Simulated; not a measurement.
# LiGeN3: a trial structure relaxed, part 2 of 4

The task: take a trial cell of LiGeN3 to zero force and stress, then test the end with a random kick.

DFT PBE, scalar-relativistic, plane waves, PAW. Earlier steps stand in the parts before.

## (3) Rough relaxation on the coarse mesh

The input, input.yaml:

```yaml
crystal:
  lattice:
    - [-1.84975516, 1.84975516, 4.30386678]
    - [1.84975516, -1.84975516, 4.30386678]
    - [1.84975516, 1.84975516, -4.30386678]
  atoms:
    - { symbol: Li, position: [0.00438066, 0.00438066, 0.0] }
    - { symbol: Ge, position: [0.66168272, 0.66168272, 0.0] }
    - { symbol: "N", position: [0.42685589, 0.42685589, 0.0] }
    - { symbol: "N", position: [0.26104037, 0.76104037, 0.5] }
    - { symbol: "N", position: [0.76104037, 0.26104037, 0.5] }
basis:
  ecutwfc: 420
kpoints:
  mp_grid: { grid: [6, 6, 6] }
hamiltonian:
  xc: pbe
scf:
  occupations: { method: gaussian, width: 0.1 }
  lower_state_search: "off"
output:
  forces: true
  stress: true
  eigenvalues: true
relax:
  adjacent_minimum: "off"
  f_tol: 0.04
  max_steps: 70
  cell: { stress_tol: 0.4 }
```

Run with:

```sh
$ dft run input.yaml --threads 1 --pin off --max-ram 2560MiB --backend cpu --events-out ev --progress --plain --runs-dir out
```

Log:

```text
Warning: RAYON_NUM_THREADS=1 ignored (pool sized by the plan → 1); use --threads N
Engine: dft, aarch64-unknown-linux-gnu
Pseudopotentials: kind: paw
Pseudopotential: Li, paw, valence charge 3, recommended cutoff 420 eV (normal), Li.paw
Pseudopotential: Ge, paw, valence charge 14, recommended cutoff 420 eV (normal), Ge.paw
Pseudopotential: N, paw, valence charge 5, recommended cutoff 420 eV (normal), N.paw
Functional definition: PBE
  parameter kappa = 0.804
  parameter beta = 0.06672455060314922
  exchange = pbe_x(kappa = kappa, mu = beta*pi^2/3)
  correlation = pbe_c(beta = beta)
Crystal: 5 atoms, lattice volume = 58.904 Å³
Basis set: ecut = 420 eV, 1155 PW (Γ), exchange–correlation on 72×72×72 points (8 copies of the dense FFT grid, shifted against one another)
Bands: 21, of which v1, the nominal top of the filled ones, is band 16 counted from 1 (15 counted from 0)
Symmetry: 8 space group operations
Space group: I4mm (ITA 107), of the structure as read, at distance tolerance 3.9e-5 Å
k-points: 30 of 216 (time reversal used)
Non-local potential: Li, projectors of the file, l = 0: 3, l = 1: 2, l = 2: 1
Non-local potential: Ge, projectors of the file, l = 0: 2, l = 1: 2, l = 2: 3, l = 3: 1
Non-local potential: N, projectors of the file, l = 0: 2, l = 1: 2, l = 2: 1
PAW form: soft (Blöchl's): semilocal exchange-correlation on the pseudo side does not see the compensation charge
PAW one-centre angular grid: Li, 110 points (default); XC on 64 Gauss nodes
PAW one-centre angular grid: Ge, 590 points (default); XC on 64 Gauss nodes
PAW one-centre angular grid: N, 110 points (default); XC on 64 Gauss nodes
Initial density: superposition of atomic densities (neutral atoms: chi_scale 0, normalization atom), corrected by the library's trained network
Initial wavefunctions: pseudopotential atomic-orbital guess
Functional: x = pbe(κ = 0.804, μ = 0.2195149727645171), c = pbe(β = 0.06672455060314922)
SCF iter   1: F=—  HF=-5644.327346 eV  |F-HF|=—  |Δ(HF+E_count)|=         —  Δρ=8.55e-3  dr2=2.41e-2  ethr=1.77e-3  ⟨swp⟩=5.4  Hψ=2880  notcnv=0
preconditioner: auto → Kerker (q_TF=auto, 2.464 Å⁻¹)  [metal: Δε(μ)=0.052 eV  Ē_g=15.685 eV  σ=0.100 eV  W_gap=0.28  n_scr=14 (ndim 8)  ℏωp=26.5 eV  f_vac=0.000  D(μ)=1.04/eV (n_scr^D=2)]
SCF iter   2: F=—  HF=-5644.322452 eV  |F-HF|=—  |Δ(HF+E_count)|=   4.89e-3  Δρ=4.11e-3  dr2=6.96e-3  ethr=7.54e-5  ⟨swp⟩=1.0  Hψ=870  notcnv=0
SCF iter   3: F=—  HF=-5644.321359 eV  |F-HF|=—  |Δ(HF+E_count)|=   1.09e-3  Δρ=9.77e-4  dr2=5.08e-4  ethr=2.17e-5  ⟨swp⟩=2.0  Hψ=1050  notcnv=0
SCF iter   4: F=—  HF=-5644.321122 eV  |F-HF|=—  |Δ(HF+E_count)|=   2.38e-4  Δρ=4.94e-4  dr2=1.65e-4  ethr=1.59e-6  ⟨swp⟩=2.2  Hψ=842  notcnv=0
SCF iter   5: F=—  HF=-5644.321120 eV  |F-HF|=—  |Δ(HF+E_count)|=   1.90e-6  Δρ=1.44e-4  dr2=2.33e-5  ethr=5.16e-7  ⟨swp⟩=2.0  Hψ=1034  notcnv=0
SCF iter   6: F=—  HF=-5644.321118 eV  |F-HF|=—  |Δ(HF+E_count)|=   1.22e-6  Δρ=5.55e-5  dr2=3.15e-6  ethr=7.28e-8  ⟨swp⟩=3.0  Hψ=1070  notcnv=0
SCF iter   7: F=—  HF=-5644.321118 eV  |F-HF|=—  |Δ(HF+E_count)|=   7.71e-7  Δρ=1.40e-5  dr2=1.52e-7  ethr=9.83e-9  ⟨swp⟩=2.0  Hψ=1059  notcnv=0
SCF iter   8: F=-5644.321118 eV  HF=-5644.321118 eV  |F-HF|=5.12e-9  |Δ(HF+E_count)|=   5.61e-8  Δρ=3.77e-6  dr2=9.43e-9  ethr=3.13e-10  ⟨swp⟩=5.6  Hψ=2389  notcnv=0
SCF 1 converged in 8 iterations: F = -5644.321118 eV  dr2 = 9.43e-9
relax step   1: F+E_penalty+E_count = -5644.32111779 eV  Δ(F+E_penalty+E_count) = +0.000e0 eV  max|allowed force component| = 1.021e0 eV/Å  Δτ_max = 0.0000 Å  P = -9.333 GPa  Ω = 58.904 Å³  (8 SCF iters, dr2 threshold 1.00e-7 eV, accepted)
Crystal: 5 atoms, lattice volume = 55.788 Å³
Basis set: ecut = 420 eV, 1073 PW (Γ), exchange–correlation on 72×72×72 points (8 copies of the dense FFT grid, shifted against one another)
Initial density: handed on by an earlier stage of this run
Initial wavefunctions: those handed on with the density
iter 1 solved again at ethr=8.94e-4 eV; its pass at ethr=3.10e-3 eV (dr2=2.86e-1 eV) is discarded
SCF iter   1: F=—  HF=-5644.695326 eV  |F-HF|=—  |Δ(HF+E_count)|=         —  Δρ=2.01e-2  dr2=2.86e-1  ethr=8.94e-4  ⟨swp⟩=1.0  Hψ=3455  notcnv=0
preconditioner: auto → Kerker (q_TF=auto, 2.487 Å⁻¹)  [metal: Δε(μ)=0.030 eV  Ē_g=16.078 eV  σ=0.100 eV  W_gap=0.17  n_scr=14 (ndim 8)  ℏωp=27.2 eV  f_vac=0.000  D(μ)=1.28/eV (n_scr^D=10)]
SCF iter   2: F=—  HF=-5644.664285 eV  |F-HF|=—  |Δ(HF+E_count)|=   3.10e-2  Δρ=1.02e-2  dr2=8.78e-2  ethr=8.94e-4  ⟨swp⟩=2.0  Hψ=694  notcnv=0
preconditioner: auto → none  [insulator: Δε(μ)=0.165 eV  Ē_g=16.043 eV  σ=0.100 eV  W_gap=0.53  n_scr=14 (ndim 8)  ℏωp=27.2 eV  f_vac=0.000  D(μ)=1.33/eV (n_scr^D=10)  ε∞_Penn≈3.9]
SCF iter   3: F=—  HF=-5644.650266 eV  |F-HF|=—  |Δ(HF+E_count)|=   1.40e-2  Δρ=1.39e-3  dr2=1.17e-3  ethr=2.74e-4  ⟨swp⟩=2.5  Hψ=1062  notcnv=0
SCF iter   4: F=—  HF=-5644.650017 eV  |F-HF|=—  |Δ(HF+E_count)|=   2.49e-4  Δρ=4.67e-4  dr2=9.15e-5  ethr=3.66e-6  ⟨swp⟩=2.0  Hψ=1118  notcnv=0
SCF iter   5: F=—  HF=-5644.650007 eV  |F-HF|=—  |Δ(HF+E_count)|=   1.00e-5  Δρ=1.48e-4  dr2=7.11e-6  ethr=2.86e-7  ⟨swp⟩=2.0  Hψ=1079  notcnv=0
SCF iter   6: F=-5644.650007 eV  HF=-5644.650007 eV  |F-HF|=7.21e-8  |Δ(HF+E_count)|=   1.55e-7  Δρ=2.50e-5  dr2=2.01e-7  ethr=1.56e-9  ⟨swp⟩=3.2  Hψ=2726  notcnv=0
the search or the solves at the SCF's close seem to have found levels that the self-consistency loop had missed (the run counts 1). By its estimate they hold under 1e-12 electrons; where the run keeps them, the occupations were computed again with them
SCF 2 converged in 6 iterations: F = -5644.650007 eV  dr2 = 2.01e-7
relax step   2: F+E_penalty+E_count = -5644.65000676 eV  Δ(F+E_penalty+E_count) = -3.289e-1 eV  max|allowed force component| = 6.378e-1 eV/Å  Δτ_max = 0.0921 Å  P = -5.618 GPa  Ω = 55.788 Å³  energy of the carried Pulay correction = +9.199e-3 eV  (6 SCF iters, dr2 threshold 5.00e-7 eV, accepted)
Crystal: 5 atoms, lattice volume = 52.388 Å³
Basis set: ecut = 420 eV, 1033 PW (Γ), exchange–correlation on 72×72×72 points (8 copies of the dense FFT grid, shifted against one another)
iter 1 solved again at ethr=1.43e-3 eV; its pass at ethr=3.10e-3 eV (dr2=4.57e-1 eV) is discarded
SCF iter   1: F=—  HF=-5644.968019 eV  |F-HF|=—  |Δ(HF+E_count)|=         —  Δρ=2.58e-2  dr2=4.57e-1  ethr=1.43e-3  ⟨swp⟩=1.0  Hψ=3460  notcnv=0
preconditioner: auto → Kerker (q_TF=auto, 2.513 Å⁻¹)  [metal: Δε(μ)=0.075 eV  Ē_g=16.444 eV  σ=0.100 eV  W_gap=0.37  n_scr=14 (ndim 8)  ℏωp=28.1 eV  f_vac=0.000  D(μ)=1.18/eV (n_scr^D=10)]
SCF iter   2: F=—  HF=-5644.925634 eV  |F-HF|=—  |Δ(HF+E_count)|=   4.24e-2  Δρ=1.27e-2  dr2=1.34e-1  ethr=1.43e-3  ⟨swp⟩=1.0  Hψ=630  notcnv=0
SCF iter   3: F=—  HF=-5644.907217 eV  |F-HF|=—  |Δ(HF+E_count)|=   1.84e-2  Δρ=2.23e-3  dr2=3.48e-3  ethr=4.19e-4  ⟨swp⟩=2.0  Hψ=746  notcnv=0
SCF iter   4: F=—  HF=-5644.906677 eV  |F-HF|=—  |Δ(HF+E_count)|=   5.40e-4  Δρ=6.82e-4  dr2=2.28e-4  ethr=1.09e-5  ⟨swp⟩=2.1  Hψ=1062  notcnv=0
SCF iter   5: F=—  HF=-5644.906485 eV  |F-HF|=—  |Δ(HF+E_count)|=   1.91e-4  Δρ=3.25e-4  dr2=7.23e-5  ethr=7.12e-7  ⟨swp⟩=2.1  Hψ=1030  notcnv=0
SCF iter   6: F=—  HF=-5644.906478 eV  |F-HF|=—  |Δ(HF+E_count)|=   7.36e-6  Δρ=1.00e-4  dr2=1.00e-5  ethr=2.26e-7  ⟨swp⟩=2.3  Hψ=968  notcnv=0
SCF iter   7: F=—  HF=-5644.906478 eV  |F-HF|=—  |Δ(HF+E_count)|=   4.54e-7  Δρ=2.96e-5  dr2=8.90e-7  ethr=3.13e-8  ⟨swp⟩=2.2  Hψ=935  notcnv=0
SCF iter   8: F=-5644.906478 eV  HF=-5644.906478 eV  |F-HF|=1.69e-8  |Δ(HF+E_count)|=   5.54e-8  Δρ=8.97e-6  dr2=7.82e-8  ethr=1.56e-9  ⟨swp⟩=5.2  Hψ=2763  notcnv=0
SCF 3 converged in 8 iterations: F = -5644.906478 eV  dr2 = 7.82e-8
relax step   3: F+E_penalty+E_count = -5644.90647824 eV  Δ(F+E_penalty+E_count) = -2.565e-1 eV  max|allowed force component| = 1.214e0 eV/Å  Δτ_max = 0.0890 Å  P = -0.958 GPa  Ω = 52.388 Å³  energy of the carried Pulay correction = +1.982e-2 eV  (8 SCF iters, dr2 threshold 5.00e-7 eV, accepted)
[... from here on, the SCF cycles and remarks between the steps are left out ...]
relax step   4: F+E_penalty+E_count = -5645.25671665 eV  Δ(F+E_penalty+E_count) = -3.502e-1 eV  max|allowed force component| = 2.007e0 eV/Å  Δτ_max = 0.1358 Å  P = +2.568 GPa  Ω = 49.670 Å³  energy of the carried Pulay correction = +2.880e-2 eV  (8 SCF iters, dr2 threshold 5.00e-7 eV, accepted)
relax step   5: F+E_penalty+E_count = -5645.71721563 eV  Δ(F+E_penalty+E_count) = -4.605e-1 eV  max|allowed force component| = 1.963e0 eV/Å  Δτ_max = 0.1632 Å  P = +4.752 GPa  Ω = 47.169 Å³  energy of the carried Pulay correction = +3.747e-2 eV  (8 SCF iters, dr2 threshold 5.00e-7 eV, accepted)
relax step   6: F+E_penalty+E_count = -5646.10705474 eV  Δ(F+E_penalty+E_count) = -3.898e-1 eV  max|allowed force component| = 9.752e-1 eV/Å  Δτ_max = 0.1947 Å  P = +3.479 GPa  Ω = 45.782 Å³  energy of the carried Pulay correction = +4.245e-2 eV  (6 SCF iters, dr2 threshold 5.00e-7 eV, accepted)
relax step   7: F+E_penalty+E_count = -5646.24006256 eV  Δ(F+E_penalty+E_count) = -1.330e-1 eV  max|allowed force component| = 1.123e0 eV/Å  Δτ_max = 0.1970 Å  P = +1.269 GPa  Ω = 45.513 Å³  energy of the carried Pulay correction = +4.344e-2 eV  (7 SCF iters, dr2 threshold 5.00e-7 eV, accepted)
relax step   8: F+E_penalty+E_count = -5646.27318873 eV  Δ(F+E_penalty+E_count) = -3.313e-2 eV  max|allowed force component| = 4.854e-1 eV/Å  Δτ_max = 0.0377 Å  P = -1.179 GPa  Ω = 46.510 Å³  energy of the carried Pulay correction = +3.982e-2 eV  (6 SCF iters, dr2 threshold 5.00e-7 eV, accepted)
relax step   9: F+E_penalty+E_count = -5646.28547114 eV  Δ(F+E_penalty+E_count) = -1.228e-2 eV  max|allowed force component| = 3.184e-1 eV/Å  Δτ_max = 0.0441 Å  P = -0.383 GPa  Ω = 46.238 Å³  energy of the carried Pulay correction = +4.080e-2 eV  (6 SCF iters, dr2 threshold 5.00e-7 eV, accepted)
relax step  10: F+E_penalty+E_count = -5646.29188869 eV  Δ(F+E_penalty+E_count) = -6.418e-3 eV  max|allowed force component| = 1.331e-1 eV/Å  Δτ_max = 0.0328 Å  P = +1.048 GPa  Ω = 45.946 Å³  energy of the carried Pulay correction = +4.186e-2 eV  (6 SCF iters, dr2 threshold 5.00e-7 eV, accepted)
relax step  11: F+E_penalty+E_count = -5646.29303209 eV  Δ(F+E_penalty+E_count) = -1.143e-3 eV  max|allowed force component| = 3.919e-2 eV/Å  Δτ_max = 0.0080 Å  P = -0.024 GPa  Ω = 46.193 Å³  energy of the carried Pulay correction = +4.096e-2 eV  (6 SCF iters, dr2 threshold 5.00e-7 eV, accepted)
relax step  12: F+E_penalty+E_count = -5646.28723155 eV  Δ(F+E_penalty+E_count) = +5.801e-3 eV  max|allowed force component| = 4.063e-2 eV/Å  Δτ_max = 0.0000 Å  P = -0.286 GPa  Ω = 46.193 Å³  stress off target by 4.31e-1 GPa  SCF on the basis re-selected at this cell (its energy is not comparable with the rows above)  (6 SCF iters)
relax step  13: F+E_penalty+E_count = -5646.28788217 eV  Δ(F+E_penalty+E_count) = -6.506e-4 eV  max|allowed force component| = 6.409e-3 eV/Å  Δτ_max = 0.0047 Å  P = +0.031 GPa  Ω = 46.068 Å³  energy of the carried Pulay correction = +4.587e-4 eV  (6 SCF iters, dr2 threshold 4.65e-7 eV, accepted)
iter 1 solved again at ethr=1.05e-7 eV; its pass at ethr=3.10e-3 eV (dr2=3.36e-5 eV) is discarded
SCF iter   1: F=—  HF=-5646.287458 eV  |F-HF|=—  |Δ(HF+E_count)|=         —  Δρ=1.61e-5  dr2=1.88e-8  ethr=1.05e-7  ⟨swp⟩=2.9  Hψ=4190  notcnv=0
preconditioner: auto → Kerker (q_TF=auto, 2.568 Å⁻¹)  [metal: Δε(μ)=0.040 eV  Ē_g=17.199 eV  σ=0.100 eV  W_gap=0.22  n_scr=14 (ndim 8)  ℏωp=30.0 eV  f_vac=0.000  D(μ)=0.70/eV (n_scr^D=0)]
SCF iter   2: F=—  HF=-5646.287464 eV  |F-HF|=—  |Δ(HF+E_count)|=   6.29e-6  Δρ=8.30e-6  dr2=4.45e-9  ethr=5.88e-11  ⟨swp⟩=2.0  Hψ=1120  notcnv=0
iter 3 did not close the SCF: its close was put off for the readings that it lacked (scf_convergence_deferred on its scf_iter line)
SCF iter   3: F=-5646.287464 eV  HF=-5646.287464 eV  |F-HF|=5.42e-10  |Δ(HF+E_count)|=   1.78e-8  Δρ=1.77e-6  dr2=4.27e-10  ethr=1.39e-11  ⟨swp⟩=2.0  Hψ=933  notcnv=0
iter 4 did not close the SCF: its close was put off for the readings that it lacked (scf_convergence_deferred on its scf_iter line)
SCF iter   4: F=-5646.287464 eV  HF=-5646.287464 eV  |F-HF|=2.46e-11  |Δ(HF+E_count)|=  7.27e-10  Δρ=4.75e-7  dr2=1.10e-10  ethr=1.33e-12  ⟨swp⟩=2.0  Hψ=1078  notcnv=0
iter 5 did not close the SCF: its close was put off for the readings that it lacked (scf_convergence_deferred on its scf_iter line)
SCF iter   5: F=-5646.287464 eV  HF=-5646.287464 eV  |F-HF|=2.73e-12  |Δ(HF+E_count)|=  1.27e-11  Δρ=1.85e-7  dr2=2.36e-11  ethr=1.00e-12  ⟨swp⟩=1.6  Hψ=837  notcnv=0
SCF iter   6: F=-5646.287464 eV  HF=-5646.287464 eV  |F-HF|=2.73e-12  |Δ(HF+E_count)|=  1.82e-12  Δρ=4.88e-8  dr2=1.55e-12  ethr=1.00e-12  ⟨swp⟩=1.4  Hψ=1407  notcnv=0
SCF 14 converged in 6 iterations: F = -5646.287464 eV  dr2 = 1.55e-12
relax step  14: F+E_penalty+E_count = -5646.28746414 eV  Δ(F+E_penalty+E_count) = +4.180e-4 eV  max|allowed force component| = 6.438e-3 eV/Å  Δτ_max = 0.0000 Å  P = +0.020 GPa  Ω = 46.068 Å³  stress off target by 3.05e-2 GPa  SCF on the basis re-selected at this cell (its energy is not comparable with the rows above)  (6 SCF iters)
basis re-selected at this cell: Δ(F+E_penalty+E_count) = +4.180e-4 eV, ΔP = -0.011 GPa vs the last step (what re-selecting the basis moved, of the pressure what is left beyond the Pulay correction that the steps carried, after the strain that the cell walked since its last selection, with what the two solves' SCF thresholds leave and, on support functions, any second-order correction that the steps lacked; it is no measure of the basis error at this ecutwfc). This SCF's stress stands 3.05e-2 GPa from its target on what of the cell is left free (relax.cell.stress_tol is 4.00e-1 GPa) and its largest allowed force component is 6.44e-3 eV/Å (relax.f_tol is 4.00e-2 eV/Å): within both
SCF converged after 6 iterations
Free energy (F): -5646.287464 eV
Harris-Foulkes:  -5646.287464 eV  (|F-HF|=2.73e-12)
Internal energy: -5646.283960 eV  (E = F + TS)
E sigma→0 (E₀):  -5646.285712 eV
Entropy (-TS):   -0.003504 eV (-0.701 meV/atom)
Fermi energy:    10.341440 eV
--- Per-component energies (eV) ---
  E_band       = -177.664910
  E_kinetic    = 512.442699
  E_local      = -2868.380254  (includes V_loc(G=0)·N_el)
  E_nonlocal   = 528.557027
  E_hartree    = 1169.587818
  E_xc         = -264.219208
  E_vxc        = -304.761505  (∫ρ·V_xc dr)
  E_paw        = -2422.743970  (= ΣΔE_a)
  E_vpaw       = -384.699230  (= ΣTr[D̂ρ^β])
  E_aug_tail   = 0.000738  (compensation charges beyond the density's cutoff)
  E_ewald      = -2301.528810
  E_smearing   = -0.003504  (= −TS)
  E_closure    = -0.000000  (closes the sum)
  Σ components = -5646.287464   (vs F -5646.287464, Δ=0.00e0)
--- Forces (eV/Å), atoms counted from 1 ---
  atom   1  Li     0.00000000    -0.00000000    -0.00044849
  atom   2  Ge     0.00000000     0.00000000    -0.00643821
  atom   3  N     -0.00000000     0.00000000     0.00254343
  atom   4  N      0.00000000     0.00000000     0.00217217
  atom   5  N      0.00000000     0.00000000     0.00217217
  max |Σ_I F_I| component: 1.07e-6 eV/Å
--- Stress (GPa, compression-positive) ---
        0.030468       0.000000       0.000000
        0.000000       0.030468      -0.000000
        0.000000       0.000000       0.000459
  P = ⅓ Tr σ = 0.0205 GPa (0.205 kbar)
--- Band table (eV; the first three rows and the last of 30) ---
  k-point 0: bands = ["-36.4624", "-15.4029", "-15.3713", "-15.3454", "-15.3454", "-15.2843", "-8.8876", "-2.6416", "-1.4800", "2.9204", "2.9204", "3.7943", "6.3244", "6.3244", "6.7095", "7.5381", "10.6078", "11.8322", "11.8322", "14.8275", "16.8711"]
  k-point 1: bands = ["-36.4619", "-15.3994", "-15.3619", "-15.3455", "-15.3451", "-15.2871", "-8.4654", "-3.3313", "-2.2353", "2.0828", "4.2208", "4.5982", "5.3666", "5.8812", "7.4564", "7.6862", "10.8945", "12.5566", "12.8658", "14.5881", "16.4475"]
  k-point 2: bands = ["-36.4610", "-15.3929", "-15.3561", "-15.3450", "-15.3309", "-15.2928", "-7.2535", "-4.2946", "-3.6749", "0.1706", "4.2961", "4.7590", "6.3441", "7.2391", "8.5482", "9.0517", "11.2763", "12.2887", "13.2680", "14.1694", "16.8874"]
  k-point 29: bands = ["-36.4612", "-15.4139", "-15.3762", "-15.3391", "-15.3391", "-15.2831", "-7.9512", "-3.6841", "-2.9646", "2.0195", "2.0195", "3.7053", "7.0638", "7.0638", "8.5018", "9.2770", "9.4471", "13.8683", "13.8683", "15.3715", "17.4655"]
--- Relaxed structure (12 steps of the walk, 12 accepted, 2 SCFs on fresh bases) ---
  F+E_penalty+E_count = -5646.28746414 eV   max|allowed force component| = 6.438e-3 eV/Å   (the final SCF, on the basis selected at the relaxed cell)
  cell:  # Å, volume = 46.0685 Å³
    - [-1.8969342041081128, 1.8969342041081125, 3.2006588081608696]
    - [1.8969342041081123, -1.8969342041081125, 3.2006588081608696]
    - [1.8969342041081128, 1.8969342041081125, -3.2006588081608696]
  atoms:
    - { symbol: Li, position: [0.05290165067010916, 0.05290165067010918, 2.2740424519363396e-17] }
    - { symbol: Ge, position: [0.6648290594089564, 0.6648290594089564, 1.155390932691959e-17] }
    - { symbol: N, position: [0.3499779575531105, 0.3499779575531105, -2.9419731000009195e-17] }
    - { symbol: N, position: [0.2736456711839119, 0.7736456711839119, 0.5] }
    - { symbol: N, position: [0.7736456711839119, 0.273645671183912, 0.5] }
```

It took 65 s on 1 thread of Arm Neoverse V1, shared host; peak memory 0.38 GiB.

Step by step:

```
step  energy from step 1 (eV/cell)  largest force component (eV/Å)  pressure (GPa)  volume (Å³)
   1                        0.0000                          1.0210           -9.33        58.90
   2                       -0.3289                          0.6378           -5.62        55.79
   3                       -0.5854                          1.2143           -0.96        52.39
   4                       -0.9356                          2.0069            2.57        49.67
   5                       -1.3961                          1.9630            4.75        47.17
   6                       -1.7859                          0.9751            3.48        45.78
   7                       -1.9189                          1.1231            1.27        45.51
   8                       -1.9521                          0.4854           -1.18        46.51
   9                       -1.9644                          0.3184           -0.38        46.24
  10                       -1.9708                          0.1331            1.05        45.95
  11                       -1.9719                          0.0392           -0.02        46.19
  12                       -1.9661                          0.0406           -0.29        46.19
  13                       -1.9668                          0.0064            0.03        46.07
  14                       -1.9663                          0.0064            0.02        46.07
```

Step 1 is the start. Steps 12, 14 each repeat the geometry before them on a plane-wave basis chosen anew, so the energy can jump there without any move.

Lengths and angles in the start's conventional setting:

|  | before | after | change |
| --- | --- | --- | --- |
| a (Å) | 3.700 | 3.794 | +2.6 % |
| b (Å) | 3.700 | 3.794 | +2.6 % |
| c (Å) | 8.608 | 6.401 | -25.6 % |
| volume (Å³/atom) | 11.78 | 9.21 | -21.8 % |
| shortest distance (Å) | 2.021 | 1.902 | -5.9 % |
| space group (0.01 Å) | I4mm | I4mm | same |

The run keeps the 8 symmetry operations of the start, so it could not have lowered the symmetry.

[end of part 2 of 4]
